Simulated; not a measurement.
# LaZn3P3: vibrations at Γ and dielectric response, part 3 of 3

Plane waves. The steps go on from the part before.

**4. Field response with PBE**

Input file input.yaml:

```yaml
crystal:
  lattice:
    - [4.0479508193, 0.0, 0.0]
    - [-2.0239754096, 3.5056282428, 0.0]
    - [0.0, 0.0, 20.1934672844]
  atoms:
    - { symbol: La, position: [0.0, 0.0, 0.5] }
    - { symbol: La, position: [0.0, 0.0, 0.0] }
    - { symbol: Zn, position: [0.6666666667, 0.3333333333, 0.25] }
    - { symbol: Zn, position: [0.3333333333, 0.6666666667, 0.75] }
    - { symbol: Zn, position: [0.6666666667, 0.3333333333, 0.6314104939] }
    - { symbol: Zn, position: [0.3333333333, 0.6666666667, 0.3685895061] }
    - { symbol: Zn, position: [0.3333333333, 0.6666666667, 0.1314104939] }
    - { symbol: Zn, position: [0.6666666667, 0.3333333333, 0.8685895061] }
    - { symbol: P, position: [0.6666666667, 0.3333333333, 0.0900641041] }
    - { symbol: P, position: [0.3333333333, 0.6666666667, 0.9099358959] }
    - { symbol: P, position: [0.3333333333, 0.6666666667, 0.5900641041] }
    - { symbol: P, position: [0.6666666667, 0.3333333333, 0.4099358959] }
    - { symbol: P, position: [0.6666666667, 0.3333333333, 0.75] }
    - { symbol: P, position: [0.3333333333, 0.6666666667, 0.25] }
kpoints:
  mp_grid: { grid: [6, 6, 2] }
hamiltonian:
  xc: pbe
scf:
  occupations: { method: fixed }
dielectric: {}
```

On the command line:

```bash
> dft run input.yaml --threads 8 --pin off --max-ram 20275MiB --backend cpu --events-out ev --progress --plain --runs-dir out
```

Standard output:

```text
Warning: RAYON_NUM_THREADS=8 ignored (pool sized by the plan → 8); use --threads N
Engine: dft, aarch64-unknown-linux-gnu
Pseudopotentials: kind: paw
Pseudopotential: La, paw, valence charge 11, recommended cutoff 420 eV (normal), La.paw
Pseudopotential: Zn, paw, valence charge 12, recommended cutoff 420 eV (normal), Zn.paw
Pseudopotential: P, paw, valence charge 5, recommended cutoff 420 eV (normal), P.paw
Functional definition: PBE
  parameter kappa = 0.804
  parameter beta = 0.06672455060314922
  exchange = pbe_x(kappa = kappa, mu = beta*pi^2/3)
  correlation = pbe_c(beta = beta)
Crystal: 14 atoms, lattice volume = 286.558 Å³
Basis set: ecut = 420 eV, 5623 PW (Γ), exchange–correlation on 60×60×288 points (8 copies of the dense FFT grid, shifted against one another)
Bands: 76, of which v1, the nominal top of the filled ones, is band 62 counted from 1 (61 counted from 0)
Symmetry: 24 space group operations
k-points: 26 of 72 (irreducible under 2 space group operations, time reversal used)
Non-local potential: La, projectors of the file, l = 0: 3, l = 1: 2, l = 2: 2, l = 3: 3
Non-local potential: Zn, projectors of the file, l = 0: 2, l = 1: 2, l = 2: 3, l = 3: 1
Non-local potential: P, projectors of the file, l = 0: 2, l = 1: 2, l = 2: 2
PAW form: soft (Blöchl's): semilocal exchange-correlation on the pseudo side does not see the compensation charge
PAW one-centre angular grid: La, 590 points (default); XC on 64 Gauss nodes
PAW one-centre angular grid: Zn, 590 points (default); XC on 64 Gauss nodes
PAW one-centre angular grid: P, 110 points (default); XC on 64 Gauss nodes
Initial density: superposition of atomic densities (neutral atoms: chi_scale 0, normalization atom), corrected by the library's trained network
Initial wavefunctions: pseudopotential atomic-orbital guess
Functional: x = pbe(κ = 0.804, μ = 0.2195149727645171), c = pbe(β = 0.06672455060314922)
SCF iter   1: F=—  HF=-36957.380136 eV  |F-HF|=—  |Δ(HF+E_count)|=         —  Δρ=2.05e-3  dr2=7.17e-2  ethr=1.77e-3  ⟨swp⟩=6.1  Hψ=7700  notcnv=0  defer=295
preconditioner: auto → Resta (q_TF=auto, 2.373 Å⁻¹)  ε∞=8.1  [insulator: Δε(μ)=0.302 eV  Ē_g=8.989 eV  n_scr=68 (ndim 8)  ℏωp=24.0 eV  f_vac=0.018  ε∞_Penn≈8.1]
SCF iter   2: F=—  HF=-36957.363738 eV  |F-HF|=—  |Δ(HF+E_count)|=   1.64e-2  Δρ=1.28e-3  dr2=1.61e-2  ethr=5.78e-5  ⟨swp⟩=3.0  Hψ=3753  notcnv=0  defer=312
SCF iter   3: F=—  HF=-36957.361160 eV  |F-HF|=—  |Δ(HF+E_count)|=   2.58e-3  Δρ=4.61e-4  dr2=1.76e-3  ethr=1.30e-5  ⟨swp⟩=3.6  Hψ=2972  notcnv=0  defer=312
SCF iter   4: F=—  HF=-36957.360989 eV  |F-HF|=—  |Δ(HF+E_count)|=   1.70e-4  Δρ=4.25e-4  dr2=4.62e-4  ethr=1.42e-6  ⟨swp⟩=2.3  Hψ=3284  notcnv=0  defer=312
SCF iter   5: F=—  HF=-36957.360845 eV  |F-HF|=—  |Δ(HF+E_count)|=   1.45e-4  Δρ=1.50e-4  dr2=1.05e-4  ethr=3.72e-7  ⟨swp⟩=2.0  Hψ=3096  notcnv=0  defer=310
SCF iter   6: F=—  HF=-36957.360861 eV  |F-HF|=—  |Δ(HF+E_count)|=   1.62e-5  Δρ=4.59e-5  dr2=1.12e-5  ethr=8.48e-8  ⟨swp⟩=2.0  Hψ=3202  notcnv=0  defer=310
SCF iter   7: F=—  HF=-36957.360868 eV  |F-HF|=—  |Δ(HF+E_count)|=   7.37e-6  Δρ=1.28e-5  dr2=6.89e-7  ethr=9.03e-9  ⟨swp⟩=2.0  Hψ=3161  notcnv=0  defer=310
SCF iter   8: F=—  HF=-36957.360944 eV  |F-HF|=—  |Δ(HF+E_count)|=   7.59e-5  Δρ=1.27e-5  dr2=2.66e-7  ethr=5.56e-10  ⟨swp⟩=2.3  Hψ=3427  notcnv=0  defer=310
SCF iter   9: F=—  HF=-36957.360944 eV  |F-HF|=—  |Δ(HF+E_count)|=   2.88e-8  Δρ=4.21e-6  dr2=3.93e-8  ethr=2.15e-10  ⟨swp⟩=2.0  Hψ=3053  notcnv=0  defer=310
SCF iter  10: F=—  HF=-36957.360944 eV  |F-HF|=—  |Δ(HF+E_count)|=   2.60e-9  Δρ=1.36e-6  dr2=4.57e-9  ethr=3.17e-11  ⟨swp⟩=2.0  Hψ=3092  notcnv=0  defer=310
SCF iter  11: F=—  HF=-36957.360944 eV  |F-HF|=—  |Δ(HF+E_count)|=   3.37e-9  Δρ=4.92e-7  dr2=5.86e-10  ethr=3.69e-12  ⟨swp⟩=2.0  Hψ=3138  notcnv=0  defer=310
SCF iter  12: F=-36957.360944 eV  HF=-36957.360944 eV  |F-HF|=1.46e-11  |Δ(HF+E_count)|=  4.22e-10  Δρ=7.80e-8  dr2=4.53e-11  ethr=1.00e-12  ⟨swp⟩=16.2  Hψ=11032  notcnv=0
SCF 1 converged in 12 iterations: F = -36957.360944 eV  dr2 = 4.53e-11
DFPT response loops at Γ: preconditioner auto → Resta (q_TF=auto, 2.373 Å⁻¹)  ε∞=17.7 (no band partly filled); β = 1.00, the filter's whole step (`scf.mixing.beta` (0.50) is not read by the response loops at its default; to damp them type it under 1.00, their step now; it binds the ground state too); Broyden in place of MSR1
── the response to a field inside a basis, on 16×16×4 k-points: an SCF that follows is theirs, and a resumed run solves both again ──
Bands: 63, of which v1, the nominal top of the filled ones, is band 62 counted from 1 (61 counted from 0)
k-points: 144 of 1024 (irreducible under 8 space group operations)
Initial density: handed on by an earlier stage of this run
Initial wavefunctions: pseudopotential atomic-orbital guess (no wavefunctions were taken with the density)
Eigensolver: Dense (144 Hₖ)
SCF iter   1: F=—  HF=-36956.935263 eV  |F-HF|=—  |Δ(HF+E_count)|=         —  Δρ=5.63e-4  dr2=6.60e-4  ethr=1.00e-1
preconditioner: auto → Resta (q_TF=auto, 2.373 Å⁻¹)  ε∞=10.3  [insulator: Δε(μ)=0.233 eV  Ē_g=7.871 eV  n_scr=68 (ndim 8)  ℏωp=24.0 eV  f_vac=0.017  ε∞_Penn≈10.3]
SCF iter   2: F=—  HF=-36956.935199 eV  |F-HF|=—  |Δ(HF+E_count)|=   6.36e-5  Δρ=2.97e-4  dr2=2.14e-4  ethr=5.32e-7
SCF iter   3: F=—  HF=-36956.935195 eV  |F-HF|=—  |Δ(HF+E_count)|=   4.65e-6  Δρ=1.69e-4  dr2=5.44e-5  ethr=1.72e-7
SCF iter   4: F=—  HF=-36956.935177 eV  |F-HF|=—  |Δ(HF+E_count)|=   1.77e-5  Δρ=3.52e-5  dr2=4.29e-6  ethr=4.39e-8
SCF iter   5: F=—  HF=-36956.935180 eV  |F-HF|=—  |Δ(HF+E_count)|=   3.00e-6  Δρ=2.94e-5  dr2=1.71e-6  ethr=3.46e-9
SCF iter   6: F=—  HF=-36956.935180 eV  |F-HF|=—  |Δ(HF+E_count)|=   4.91e-7  Δρ=6.39e-6  dr2=1.91e-7  ethr=1.38e-9
SCF iter   7: F=-36956.935180 eV  HF=-36956.935180 eV  |F-HF|=1.99e-8  |Δ(HF+E_count)|=   1.87e-7  Δρ=2.75e-6  dr2=2.73e-8  ethr=1.54e-10
SCF 1 converged in 7 iterations: F = -36956.935180 eV  dr2 = 2.73e-8
DFPT response loops at Γ: preconditioner auto → Resta (q_TF=auto, 2.373 Å⁻¹)  ε∞=15.8 (no band partly filled); β = 1.00, the filter's whole step (`scf.mixing.beta` (0.50) is not read by the response loops at its default; to damp them type it under 1.00, their step now; it binds the ground state too); Broyden in place of MSR1
Step cancelled. What follows is not a result of the run: it is the report of the run's own solve, on kpoints, which converged after 12 SCF iterations.
Free energy (F): -36957.360944 eV
Harris-Foulkes:  -36957.360944 eV  (|F-HF|=1.46e-11)
Internal energy: -36957.360944 eV  (E = F + TS)
E sigma→0 (E₀):  -36957.360944 eV
Fermi energy:    8.805140 eV
--- Per-component energies (eV) ---
  E_band       = 116.138662
  E_kinetic    = 1592.577229
  E_local      = -12450.765991  (includes V_loc(G=0)·N_el)
  E_nonlocal   = 4069.912497
  E_hartree    = 5209.413532
  E_xc         = -1474.143926
  E_vxc        = -975.754972  (∫ρ·V_xc dr)
  E_paw        = -25207.961035  (= ΣΔE_a)
  E_vpaw       = -2538.654950  (= ΣTr[D̂ρ^β])
  E_aug_tail   = -0.002099  (compensation charges beyond the density's cutoff)
  E_ewald      = -8696.391151
  E_smearing   = -0.000000  (= −TS)
  E_closure    = 0.000000  (closes the sum)
  Σ components = -36957.360944   (vs F -36957.360944, Δ=0.00e0)
--- Band table (eV; the first three rows and the last of 26) ---
  k-point 0: bands = ["-23.7815", "-23.7815", "-7.9395", "-7.9392", "-7.2851", "-7.2851", "-7.2851", "-7.2851", "-2.8407", "-2.6531", "-2.3258", "-1.8712", "-1.5409", "-1.2582", "1.3822", "1.4225", "1.4288", "1.4288", "1.4391", "1.4391", "1.4403", "1.4403", "1.4522", "1.4522", "1.5666", "1.5666", "1.5752", "1.5752", "1.5983", "1.6208", "1.6208", "1.6295", "1.6295", "1.7235", "1.9119", "1.9119", "1.9140", "1.9140", "2.1892", "2.2068", "2.2068", "2.2072", "2.2072", "2.2597", "3.5701", "4.2138", "5.3418", "6.6901", "6.9108", "6.9108", "6.9485", "6.9485", "6.9763", "7.7775", "7.7775", "7.9397", "7.9397", "8.3040", "8.6159", "8.6159", "8.8051", "8.8051", "9.8114", "9.8536", "10.1848", "10.2327", "10.2392", "10.4701", "10.4701", "10.5283", "10.5283", "10.6129", "10.9238", "10.9238", "10.9399", "10.9399"]
  k-point 1: bands = ["-23.7815", "-23.7815", "-7.9394", "-7.9394", "-7.2851", "-7.2851", "-7.2851", "-7.2851", "-2.7698", "-2.7698", "-2.1105", "-2.1105", "-1.3645", "-1.3645", "1.3980", "1.3980", "1.4319", "1.4319", "1.4319", "1.4319", "1.4483", "1.4483", "1.4483", "1.4483", "1.5706", "1.5706", "1.5706", "1.5706", "1.6254", "1.6254", "1.6254", "1.6254", "1.6648", "1.6648", "1.9130", "1.9130", "1.9130", "1.9130", "2.2070", "2.2070", "2.2070", "2.2070", "2.2175", "2.2175", "3.8474", "3.8474", "5.8850", "5.8850", "6.9288", "6.9288", "6.9288", "6.9288", "7.7862", "7.7862", "7.8524", "7.8524", "7.8524", "7.8524", "8.7166", "8.7166", "8.7166", "8.7166", "9.8336", "9.8336", "10.1912", "10.1912", "10.5003", "10.5003", "10.5003", "10.5003", "10.6500", "10.6500", "10.9052", "10.9052", "10.9319", "10.9319"]
  k-point 2: bands = ["-23.7664", "-23.7664", "-7.8736", "-7.8734", "-7.4981", "-7.4980", "-7.3254", "-7.3254", "-2.5958", "-2.4739", "-2.0342", "-1.6622", "-1.5155", "-1.2628", "1.3882", "1.4088", "1.4330", "1.4380", "1.4538", "1.4612", "1.4628", "1.4690", "1.4788", "1.4804", "1.5435", "1.5644", "1.5890", "1.5964", "1.6128", "1.6190", "1.6212", "1.6302", "1.6760", "1.7509", "1.9059", "1.9070", "1.9466", "1.9482", "2.1596", "2.1709", "2.2032", "2.2037", "2.2512", "2.2951", "3.9180", "4.1871", "5.4752", "5.6992", "6.0939", "6.3486", "6.3912", "6.5920", "6.7853", "6.8653", "7.2589", "7.3019", "7.3156", "7.5200", "7.9248", "8.1128", "8.2429", "8.4468", "9.7646", "9.7912", "10.2259", "10.5453", "10.5569", "10.6262", "10.7071", "10.7252", "10.8240", "10.9181", "10.9507", "10.9570", "11.0110", "11.0262"]
  k-point 25: bands = ["-23.7204", "-23.7204", "-7.9608", "-7.9608", "-7.6635", "-7.6635", "-7.5535", "-7.5535", "-1.7511", "-1.7511", "-1.3899", "-1.3899", "-1.0765", "-1.0765", "1.3899", "1.3899", "1.4654", "1.4654", "1.5098", "1.5098", "1.5174", "1.5174", "1.5760", "1.5760", "1.6253", "1.6253", "1.6448", "1.6448", "1.7076", "1.7076", "1.8391", "1.8391", "1.8694", "1.8694", "1.9845", "1.9845", "2.0639", "2.0639", "2.0908", "2.0908", "2.1782", "2.1782", "2.4866", "2.4866", "3.5070", "3.5070", "3.8570", "3.8570", "4.3945", "4.3945", "5.5939", "5.5939", "5.8710", "5.8710", "6.2302", "6.2302", "6.7782", "6.7782", "6.9244", "6.9244", "7.5407", "7.5407", "9.7278", "9.7278", "10.4082", "10.4082", "10.7750", "10.7750", "10.8420", "10.8420", "10.9157", "10.9157", "11.0440", "11.0440", "11.1203", "11.1203"]
End of that report.
Error: SIGTERM received: cancelled by the caller after 369 completed visits to k-points in the stopped stage of the field's basis
```

Wall time 2.3 min (8 threads of Arm Neoverse V2, shared host).

The run was cut off at its time limit, and its values are not used.

**5. Outcome**

This closing draws on all 3 parts.

| quantity | value |
| --- | --- |
| ε∞, PBEsol at the PBEsol cell | 14.55, 14.55, 14.60 |
| Born charges (mean of the diagonal), PBEsol | La +3.97, Zn +1.79 to +1.88, P -3.42 to -2.67 e |
| optical modes | -41 to 351 cm⁻¹ |
| highest mode with the LO–TO term | 352 cm⁻¹ |

What this shows: A mean ε∞ of 14.6 (PBEsol) means a refractive index near 3.82 below the gap. 4 modes at Γ are imaginary (printed negative, down to -41 cm⁻¹), so this structure is unstable against a distortion within its own cell.
